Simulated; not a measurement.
# TaN+ (quartet): one geometry, many settings, part 2 of 2

Gaussian basis; the settings change from run to run. Earlier steps stand in the parts before.

## Step 6: BCCD on UHF/def2-SVP

File in.yaml:

```yaml
crystal:
  periodic: [false, false, false]
  atoms:
    - {symbol: Ta, position_ang: [0.000000, 0.000000, 0.000000]}
    - {symbol: N, position_ang: [0.000000, 0.000000, 1.681000]}
basis:
  gaussian: {orbitals: def2-SVP}
total_charge: 1
magnetization: {spin_polarized: true, initial_magnetization: 3}
correlation: {method: bccd, electrons: outside_noble_gas, diis_vectors: 2}
accuracy: high
```

The run is started by

```console
$ dft run in.yaml --threads 1 --pin off --events-out ev --progress --plain --max-ram 2393MiB
```

Standard output:

```text
Functional definition: HF
  name "HF"
  cite "Fock, Z. Phys. 61, 126 (1930) doi:10.1007/BF01340294"
  parent pbe
  exchange = exact_x
  correlation = 0
915 factors; integrals over basis functions are off by at most 3.3e-9 eV
mean field evaluation 1: about -2994.1010 eV, gradient 4.5e1 eV
mean field evaluation 2: about -2994.2625 eV, gradient 4.5e1 eV
mean field evaluation 4: about -3003.7847 eV, gradient 3.4e0 eV
mean field evaluation 8: about -3003.9083 eV, gradient 2.3e-1 eV
mean field evaluation 16: about -3003.9175 eV, gradient 3.0e-5 eV
mean field evaluation 32: about -3002.6918 eV, gradient 8.8e-1 eV
mean field evaluation 64: about -3003.9175 eV, gradient 1.9e-6 eV
mean field evaluation 96: about -3003.5096 eV, gradient 2.2e-1 eV
mean field evaluation 128: about -3003.5027 eV, gradient 2.7e-1 eV
mean field evaluation 160: about -3003.9104 eV, gradient 1.7e-1 eV
mean field evaluation 192: about -3003.7950 eV, gradient 5.4e-1 eV
mean field evaluation 224: about -3003.9179 eV, gradient 6.4e-1 eV
mean field evaluation 256: about -3003.5105 eV, gradient 1.4e-2 eV
mean field evaluation 288: about -3003.9172 eV, gradient 1.2e-1 eV
mean field evaluation 320: about -3000.9612 eV, gradient 1.5e0 eV
mean field evaluation 352: about -2996.1749 eV, gradient 1.8e1 eV
mean field evaluation 384: about -3003.5096 eV, gradient 2.3e-1 eV
mean field evaluation 416: about -2999.3259 eV, gradient 1.5e1 eV
mean field evaluation 448: about -2997.8893 eV, gradient 1.9e1 eV
mean field evaluation 480: about -3000.9963 eV, gradient 6.0e-4 eV
mean field evaluation 512: about -3000.9989 eV, gradient 6.7e-1 eV
mean field evaluation 544: about -3001.0191 eV, gradient 1.5e-1 eV
mean field evaluation 576: about -3003.0369 eV, gradient 1.8e-2 eV
mean field evaluation 608: about -3000.9726 eV, gradient 7.8e-1 eV
mean field evaluation 640: about -3000.0473 eV, gradient 2.3e0 eV
mean field evaluation 672: about -3001.4887 eV, gradient 2.0e-2 eV
mean field evaluation 704: about -2997.2599 eV, gradient 1.0e0 eV
mean field evaluation 736: about -3001.4887 eV, gradient 6.9e-4 eV
mean field evaluation 768: about -3001.3171 eV, gradient 1.3e-1 eV
mean field evaluation 800: about -3001.0640 eV, gradient 2.6e-2 eV
mean field evaluation 832: about -3000.9963 eV, gradient 2.8e-3 eV
mean field evaluation 864: about -3001.0099 eV, gradient 2.1e-1 eV
mean field evaluation 896: about -3001.0125 eV, gradient 1.1e-1 eV
mean field evaluation 928: about -3000.9960 eV, gradient 9.9e-2 eV
mean field evaluation 960: about -3001.0123 eV, gradient 4.0e-2 eV
mean field evaluation 992: about -3000.9277 eV, gradient 2.4e0 eV
mean field evaluation 1024: about -3000.5939 eV, gradient 1.2e1 eV
mean field evaluation 1056: about -3000.6637 eV, gradient 1.7e0 eV
mean field evaluation 1088: about -3000.3195 eV, gradient 8.5e-4 eV
mean field evaluation 1120: about -3000.3026 eV, gradient 1.2e-1 eV
mean field evaluation 1152: about -3001.4794 eV, gradient 2.0e0 eV
mean field evaluation 1184: about -3000.3983 eV, gradient 2.5e-3 eV
mean field evaluation 1216: about -3000.6016 eV, gradient 5.7e-1 eV
mean field evaluation 1248: about -3000.2476 eV, gradient 1.9e1 eV
mean field evaluation 1280: about -3003.9159 eV, gradient 6.7e-2 eV
mean field evaluation 1312: about -3003.0259 eV, gradient 1.2e1 eV
mean field evaluation 1344: about -3003.5372 eV, gradient 2.6e-1 eV
mean field evaluation 1376: about -3003.5466 eV, gradient 9.0e-4 eV
mean field evaluation 1408: about -3003.5105 eV, gradient 8.5e-3 eV
mean field evaluation 1440: about -2998.2854 eV, gradient 1.7e1 eV
mean field evaluation 1472: about -2998.9805 eV, gradient 1.2e1 eV
mean field -3003.91747307 eV, -110.3919310068 hartree, gradient 2.6e-8 eV, S^2 3.764922; 26 other end points of the search recorded, 0 dependent functions left out
determinant -3003.91747307 eV, -110.3919310068 hartree, with singles and doubles -3010.12547075 eV, -110.6200707138 hartree
determinant -3003.54660898 eV, -110.3783020032 hartree, with singles and doubles -3009.60008541 eV, -110.6007631588 hartree
determinant -3003.51050759 eV, -110.3769753015 hartree, with singles and doubles -3009.57077924 eV, -110.5996861768 hartree
determinant -3003.03692732 eV, -110.3595715475 hartree, with singles and doubles -3009.18703101 eV, -110.5855836892 hartree
determinant -3002.67845334 eV, -110.3463978715 hartree, with singles and doubles -3008.71263152 eV, -110.5681498298 hartree
determinant -3001.48871274 eV, -110.3026757112 hartree, with singles and doubles -3007.34999528 eV, -110.5180738715 hartree
determinant -3001.40910545 eV, -110.2997501972 hartree, with singles and doubles -3007.23782865 eV, -110.5139518238 hartree
determinant -3001.31761946 eV, -110.2963881489 hartree, with singles and doubles -3006.07901210 eV, -110.4713661010 hartree
determinant -3001.13531158 eV, -110.2896884580 hartree, with singles and doubles -3007.03555690 eV, -110.5065184742 hartree
determinant -3001.06398900 eV, -110.2870674014 hartree, with singles and doubles -3005.73216720 eV, -110.4586197861 hartree
determinant -3000.99629951 eV, -110.2845798587 hartree, with singles and doubles -3006.09999953 eV, -110.4721373751 hartree
determinant -3000.70956989 eV, -110.2740427395 hartree, with singles and doubles -3005.67571132 eV, -110.4565450707 hartree
determinant -3000.61491186 eV, -110.2705641212 hartree, with singles and doubles -3005.76417414 eV, -110.4597960196 hartree
determinant -3003.91747307 eV, -110.3919310068 hartree, with singles and doubles -3010.12844397 eV, -110.6201799776 hartree
determinant -3003.54660898 eV, -110.3783020032 hartree, with singles and doubles -3009.60360523 eV, -110.6008925097 hartree
5 core orbitals not correlated: weight in the atoms' cores, before any rotation towards them, 0.978 or more for the frozen orbitals, at most 0.015 for the correlated occupied ones
reference -3003.91747307 eV, -110.3919310068 hartree; 6, 3 occupied and 35, 38 virtual orbitals, 915 factors
second order -6.18957205 eV of doubles, -0.00000000 eV of singles
cycle   1  -6.12806208 eV  change    8.3e-2 eV  update   3.3e-2
cycle   2  -6.14202315 eV  change   -1.4e-2 eV  update   1.7e-2
cycle   3  -6.15333516 eV  change   -1.1e-2 eV  update   3.8e-3
cycle   4  -6.14762598 eV  change    5.7e-3 eV  update   1.3e-3
cycle   5  -6.15033335 eV  change   -2.7e-3 eV  update   1.0e-3
cycle   6  -6.14950291 eV  change    8.3e-4 eV  update   5.2e-4
cycle   7  -6.14948282 eV  change    2.0e-5 eV  update   2.7e-4
cycle   8  -6.14928171 eV  change    2.0e-4 eV  update   1.5e-4
cycle   9  -6.14924995 eV  change    3.2e-5 eV  update   7.1e-5
cycle  10  -6.14925738 eV  change   -7.4e-6 eV  update   3.6e-5
cycle  11  -6.14923435 eV  change    2.3e-5 eV  update   2.4e-5
cycle  12  -6.14924194 eV  change   -7.6e-6 eV  update   1.5e-5
cycle  13  -6.14923648 eV  change    5.5e-6 eV  update   9.2e-6
cycle  14  -6.14923820 eV  change   -1.7e-6 eV  update   5.9e-6
cycle  15  -6.14923649 eV  change    1.7e-6 eV  update   3.2e-6
cycle  16  -6.14923784 eV  change   -1.4e-6 eV  update   2.3e-6
cycle  17  -6.14923712 eV  change    7.2e-7 eV  update   1.6e-6
cycle  18  -6.14923753 eV  change   -4.1e-7 eV  update   9.8e-7
cycle  19  -6.14923750 eV  change    3.1e-8 eV  update   6.7e-7
cycle  20  -6.14923786 eV  change   -3.6e-7 eV  update   3.6e-7
cycle  21  -6.14923768 eV  change    1.8e-7 eV  update   2.5e-7
cycle  22  -6.14923802 eV  change   -3.4e-7 eV  update   1.8e-7
cycle  23  -6.14923805 eV  change   -3.1e-8 eV  update   1.2e-7
cycle  24  -6.14923803 eV  change    2.5e-8 eV  update   8.5e-8
cycle  25  -6.14923802 eV  change    5.4e-9 eV  update   6.5e-8
cycle  26  -6.14923695 eV  change    1.1e-6 eV  update   1.5e-7
cycle  27  -6.14923724 eV  change   -2.9e-7 eV  update   8.3e-8
cycle  28  -6.14923717 eV  change    6.8e-8 eV  update   4.6e-8
cycle  29  -6.14923708 eV  change    8.8e-8 eV  update   2.6e-8
cycle  30  -6.14923712 eV  change   -3.3e-8 eV  update   1.4e-8
cycle  31  -6.14923708 eV  change    3.3e-8 eV  update   8.5e-9
cycle  32  -6.14923708 eV  change   9.2e-10 eV  update   6.1e-9
cycle  33  -6.14923709 eV  change   -5.1e-9 eV  update   3.2e-9
cycle  34  -6.14923708 eV  change    6.7e-9 eV  update   1.6e-9
cycle  35  -6.14923708 eV  change   -3.3e-9 eV  update  9.0e-10
cycle  36  -6.14923708 eV  change   5.8e-10 eV  update  6.6e-10
Total energy: -3010.06671015 eV, -110.6179113015 hartree
```

Run time: 27 s. Hardware: 1 thread of Arm Neoverse V1, shared host.

From the report: ⟨S²⟩ of the determinant 3.765 (pure quartet: 3.75); correlation -6.1492 eV; largest double amplitude 0.05.

## Step 7: The runs in one table

| level | correlated | functions | energy (eV) | time |
| --- | --- | --- | --- | --- |
| CCSD(T)/def2-SVP (on PBE0 orbitals) | valence | 46 | -3013.8616 | 6.5 s |
| HF (ROHF)/def2-SVP (beside a point charge) |  | 46 | -3005.5543 | 2.4 s |
| BCCD on UHF/def2-SVP | outside noble gas | 46 | -3010.0661 | 14 s |
| CCSD on ROHF/def2-SVP | valence | 46 | -3013.3673 | 6.5 s |
| BCCD on UHF/def2-SVP | outside noble gas | 46 | -3010.0667 | 27 s |

## Step 8: Results

The summary covers parts 1 to 2.

| quantity | value |
| --- | --- |
| runs | 5 |
| quickest | HF (ROHF)/def2-SVP (beside a point charge), 2.4 s |
| slowest | BCCD on UHF/def2-SVP, 27 s |

What this shows: Total energies in different bases, with other cores or another treatment of relativity can't be set against each other. BCCD on UHF/def2-SVP took 11 times as long as HF (ROHF)/def2-SVP (beside a point charge); the jobs differ in more than the method.
